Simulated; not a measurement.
# Si: response to strain

Si is deformed so: equal xx and yy strain of -1 %. What stress and forces result, by LAPW, PAW and all-electron datasets made for the crystal?

Program: an electronic-structure code. Level of theory: DFT PBE, scalar-relativistic. These are calculated values, not measurements.

## (1) The starting structure

It takes space group Fd-3m (No. 227, cubic). The conventional cell has a = 5.431 Å, b = 5.431 Å, c = 5.431 Å, α = 90.00°, β = 90.00°, γ = 90.00°. Si (site symmetry -43m) is surrounded by 4 Si at 2.35 Å.

Structure file:

```
Si
1.0
     0.00000    2.71547    2.71547
     2.71547    0.00000    2.71547
     2.71547    2.71547    0.00000
Si
2
Cartesian
  2.7155 2.7155 2.7155
  4.0732 4.0732 4.0732
```

Atoms are numbered in the order of the input: Si1, Si2.

## (2) The deformed structure

Space group Fd-3m before, I4_1/amd after.

## (3) All-electron LAPW

Input file input.yaml:

```yaml
crystal:
  lattice:
    - [0.0, 2.6883153, 2.71547]
    - [2.6883153, 0.0, 2.71547]
    - [2.6883153, 2.6883153, 0.0]
  atoms:
    - { symbol: Si, position: [0.5, 0.5, 0.5] }
    - { symbol: Si, position: [0.75, 0.75, 0.75] }
kpoints:
  mp_grid: { grid: [11, 11, 11] }
  band_path:
    path:
      - [0.0, 0.0, 0.0]
      - [0.0, 0.5, 0.5]
      - [0.25, 0.75, 0.5]
      - [0.0, 0.5, 0.0]
      - [0.0, 0.0, 0.0]
      - [0.5, 0.5, 0.0]
      - [0.3725125, 0.6274875, 0.0]
      - [-0.3725125, 0.3725125, 0.0]
      - [0.0, 0.0, 0.0]
    npoints: 5
scf:
  occupations: { method: fermi_dirac, width: 0.08 }
hamiltonian:
  xc: pbe
  pseudopotentials: { kind: all_electron, lapw: { basis_error: 0.00025 } }
output:
  forces: true
  stress: true
  eigenvalues: true
```

On the command line:

```bash
dft run input.yaml --threads 1 --pin off --max-ram 3072MiB --backend cpu --events-out ev --progress --plain --runs-dir out
```

What it wrote, cut to the lines that bear on the results:

```text
LAPW: plane waves up to 8.460 Å⁻¹, error target 2.5e-4 eV per atom; small_component_spin mean_spin; Si in spheres of 1.168 Å, 12 of its electrons in bands, Dirac shells []
[...]
Pseudopotentials: kind: all_electron
Pseudopotential: Si, LAPW, valence charge 12, Koelling and Harmon's equation, gaussian nucleus
Functional definition: PBE
[...]
Crystal: 2 atoms, lattice volume = 39.250 Å³
Basis set: ecut = 272.6826406054205 eV, 411 PW (Γ), exchange–correlation at level 2
Bands: 16, of which v1, the nominal top of the filled ones, is band 12 counted from 1 (11 counted from 0)
Symmetry: 16 space group operations
Space group: I41/amd (ITA 141), of the structure as read, at distance tolerance 3.4e-5 Å
k-points: 126 of 1331
[...]
SCF iter   1: F=—  HF=-15784.687631 eV  |F-HF|=—  |Δ(HF+E_count)|=         —  Δρ=4.32e-2  dr2=7.73e-1  ethr=3.21e-3  ⟨swp⟩=2.0  Hψ=14371  notcnv=0
[...]
the basis was enlarged: its passes take 475.0 KiB over the memory plan, 1 of 1 planned eigensolver slots
[...]
SCF iter   6: F=-15784.516963 eV  HF=-15784.516963 eV  |F-HF|=5.26e-9  |Δ(HF+E_count)|=   1.02e-6  Δρ=3.51e-6  dr2=2.89e-9  ethr=1.20e-9  ⟨swp⟩=3.1  Hψ=5718  notcnv=0
[...]
NSCF: frozen V_eff on 41 k-points
SCF converged after 6 iterations
Free energy (F): -15784.516963 eV
[...]
E sigma→0 (E₀):  -15784.516772 eV
Entropy (-TS):   -0.000382 eV (-0.191 meV/atom)
Fermi energy:    7.952108 eV
[...]
--- Forces (eV/Å), atoms counted from 1 ---
  atom   1  Si     0.00000000     0.00000000     0.00000000
  atom   2  Si    -0.00000000    -0.00000000     0.00000000
[...]
--- Stress (GPa, compression-positive) ---
        4.324971       0.000000       0.000000
        0.000000       4.324971      -0.000000
        0.000000      -0.000000       3.346363
  P = ⅓ Tr σ = 3.9988 GPa (39.988 kbar)
--- Band table (eV; the first three rows and the last of 126) ---
  k-point 0: bands = ["-126.0312", "-126.0227", "-82.0695", "-82.0695", "-82.0686", "-82.0514", "-82.0514", "-82.0501", "-4.4047", "7.6470", "7.7196", "7.7196", "10.2533", "10.2533", "10.2893", "11.2835"]
[...]
```

Run time: 11 s. Hardware: 1 thread of Intel Xeon 6975P-C (Granite Rapids), shared host; peak memory 0.41 GiB.

This run gives: pressure 4.00 GPa; gap 0.49 eV, indirect from Γ to Γ–X.

## (4) PAW on the default files

Input file input.yaml:

```yaml
crystal:
  lattice:
    - [0.0, 2.6883153, 2.71547]
    - [2.6883153, 0.0, 2.71547]
    - [2.6883153, 2.6883153, 0.0]
  atoms:
    - { symbol: Si, position: [0.5, 0.5, 0.5] }
    - { symbol: Si, position: [0.75, 0.75, 0.75] }
kpoints:
  mp_grid: { grid: [11, 11, 11] }
scf:
  occupations: { method: fermi_dirac, width: 0.08 }
hamiltonian:
  xc: pbe
  pseudopotentials: { kind: paw }
output:
  forces: true
  stress: true
  eigenvalues: true
  efg: { contact_densities: true }
```

On the command line:

```bash
dft run input.yaml --threads 1 --pin off --max-ram 3072MiB --backend cpu --events-out ev --progress --plain --runs-dir out
```

What it wrote, cut to the lines that bear on the results:

```text
[...]
Pseudopotentials: kind: paw
Pseudopotential: Si, paw, valence charge 4, recommended cutoff 420 eV (normal)
[... 1 set-up line as earlier in the session ...]
[...]
Crystal: 2 atoms, lattice volume = 39.250 Å³
Basis set: ecut = 420 eV, 749 PW (Γ), exchange–correlation on 54×54×54 points (8 copies of the dense FFT grid, shifted against one another)
Bands: 8, of which v1, the nominal top of the filled ones, is band 4 counted from 1 (3 counted from 0)
[... 2 set-up lines as earlier in the session ...]
k-points: 126 of 1331
[...]
SCF iter   1: F=—  HF=-1271.598556 eV  |F-HF|=—  |Δ(HF+E_count)|=         —  Δρ=1.03e-3  dr2=2.07e-4  ethr=1.77e-3  ⟨swp⟩=5.8  Hψ=8832  notcnv=0
[...]
Entropy (-TS):   -0.000387 eV (-0.193 meV/atom)
Fermi energy:    6.696896 eV
[...]
--- Forces (eV/Å), atoms counted from 1 ---
  atom   1  Si    -0.00000000     0.00000000     0.00000000
  atom   2  Si     0.00000000     0.00000000     0.00000000
[...]
--- Stress (GPa, compression-positive) ---
        4.369381       0.000000       0.000000
        0.000000       4.369381       0.000000
        0.000000       0.000000       3.392259
  P = ⅓ Tr σ = 4.0437 GPa (40.437 kbar)
--- PAW observables at the nuclei: V_zz in 10²¹ V/m², potentials from the cell's mean, atoms counted from 1 ---
  atom   1  Si V_zz =    -0.008877   η = 0.0000   by run symmetry: allowed
            electrostatic potential = -1358.819481 V   contact ρ = 12810.544153 e/Å³
  atom   2  Si V_zz =    -0.008877   η = 0.0000   by run symmetry: allowed
            electrostatic potential = -1358.819481 V   contact ρ = 12810.544153 e/Å³
--- Band table (eV; the first three rows and the last of 126) ---
  k-point 0: bands = ["-5.6590", "6.3930", "6.4656", "6.4656", "8.9985", "8.9985", "9.0344", "10.0352"]
[...]
```

It took 1.9 s on 1 thread of Intel Xeon 6975P-C (Granite Rapids), shared host; peak memory 0.39 GiB.

In short: pressure 4.04 GPa; gap on the k mesh 0.50 eV (an odd mesh misses the zone boundary).

## (5) Datasets made for this crystal

input.yaml: that of step 4 with these lines changed.

```diff
@@ -14,3 +14,3 @@
   xc: pbe
-  pseudopotentials: { kind: paw }
+  pseudopotentials: { kind: all_electron, datasets: crystal }
 output:
```

On the command line:

```bash
dft run input.yaml --threads 1 --pin off --max-ram 3072MiB --backend cpu --events-out ev --progress --plain --runs-dir out
```

What it wrote, cut to the lines that bear on the results:

```text
[...]
band count auto-derived: 9 (N_el = 8.0; filled up to band 4; 8 by the electrons, moments and atoms)
[...]
[... 1 set-up line as earlier in the session ...]
Pseudopotential: Si, paw, valence charge 4, recommended cutoff 200 eV (normal), Koelling and Harmon's equation, gaussian nucleus
[... 1 set-up line as earlier in the session ...]
[...]
Crystal: 2 atoms, lattice volume = 39.250 Å³
Basis set: ecut = 200 eV, 259 PW (Γ), exchange–correlation on 36×36×36 points (8 copies of the dense FFT grid, shifted against one another)
Bands: 9, of which v1, the nominal top of the filled ones, is band 4 counted from 1 (3 counted from 0)
[... 2 set-up lines as earlier in the session ...]
k-points: 126 of 1331
[...]
SCF iter   1: F=—  HF=-15784.653233 eV  |F-HF|=—  |Δ(HF+E_count)|=         —  Δρ=4.70e-2  dr2=8.02e-1  ethr=8.83e-3  ⟨swp⟩=3.1  Hψ=7691  notcnv=0
[...]
--- Forces (eV/Å), atoms counted from 1 ---
  atom   1  Si     0.00000000     0.00000000     0.00000000
  atom   2  Si     0.00000000     0.00000000     0.00000000
[...]
--- Stress (GPa, compression-positive) ---
        4.322894       0.000000       0.000000
        0.000000       4.322894       0.000000
        0.000000       0.000000       3.344219
  P = ⅓ Tr σ = 3.9967 GPa (39.967 kbar)
--- PAW observables at the nuclei: V_zz in 10²¹ V/m², potentials from the cell's mean, atoms counted from 1 ---
  atom   1  Si V_zz =    -0.007650   η = 0.0000   by run symmetry: allowed
            electrostatic potential = -1358.520564 V   contact ρ = 12819.531828 e/Å³
  atom   2  Si V_zz =    -0.007650   η = 0.0000   by run symmetry: allowed
            electrostatic potential = -1358.520564 V   contact ρ = 12819.531828 e/Å³
--- Band table (eV; the first three rows and the last of 126) ---
  k-point 0: bands = ["-4.4047", "7.6470", "7.7196", "7.7196", "10.2533", "10.2533", "10.2893"]
[...]
```

Wall time 2.8 s (1 thread of Intel Xeon 6975P-C (Granite Rapids), shared host); peak memory 0.34 GiB.

In short: pressure 4.00 GPa; gap on the k mesh 0.51 eV (an odd mesh misses the zone boundary).

## (6) Side by side

Stress (GPa, compression positive):

| method | xx | yy | zz | yz | xz | xy |
| --- | --- | --- | --- | --- | --- | --- |
| LAPW | 4.32 | 4.32 | 3.35 | 0.00 | 0.00 | 0.00 |
| PAW | 4.37 | 4.37 | 3.39 | 0.00 | 0.00 | 0.00 |
| crystal datasets | 4.32 | 4.32 | 3.34 | 0.00 | 0.00 | 0.00 |

```
          method  pressure (GPa)  gap on the k mesh (eV)  Vzz Si1 (10²¹ V/m²)  SCF cycles, all passes
            LAPW            4.00                    0.51                    –                       6
             PAW            4.04                    0.50                -0.01                       6
crystal datasets            4.00                    0.51                -0.01                       6
```

## (7) Results

| quantity | value |
| --- | --- |
| pressure | LAPW 4.00, PAW 4.04, crystal datasets 4.00 GPa |
| largest shear or deviatoric stress (LAPW) | 0.65 GPa |

The largest part of the stress beyond the pressure is 0.65 GPa in size, in the zz component; the atoms are carried along and not relaxed. No run of the undeformed cell stands beside it, so the pressure holds what the given cell had before the change. PAW: stress within 0.05 GPa of LAPW. Crystal datasets: stress within 0.01 GPa of LAPW.
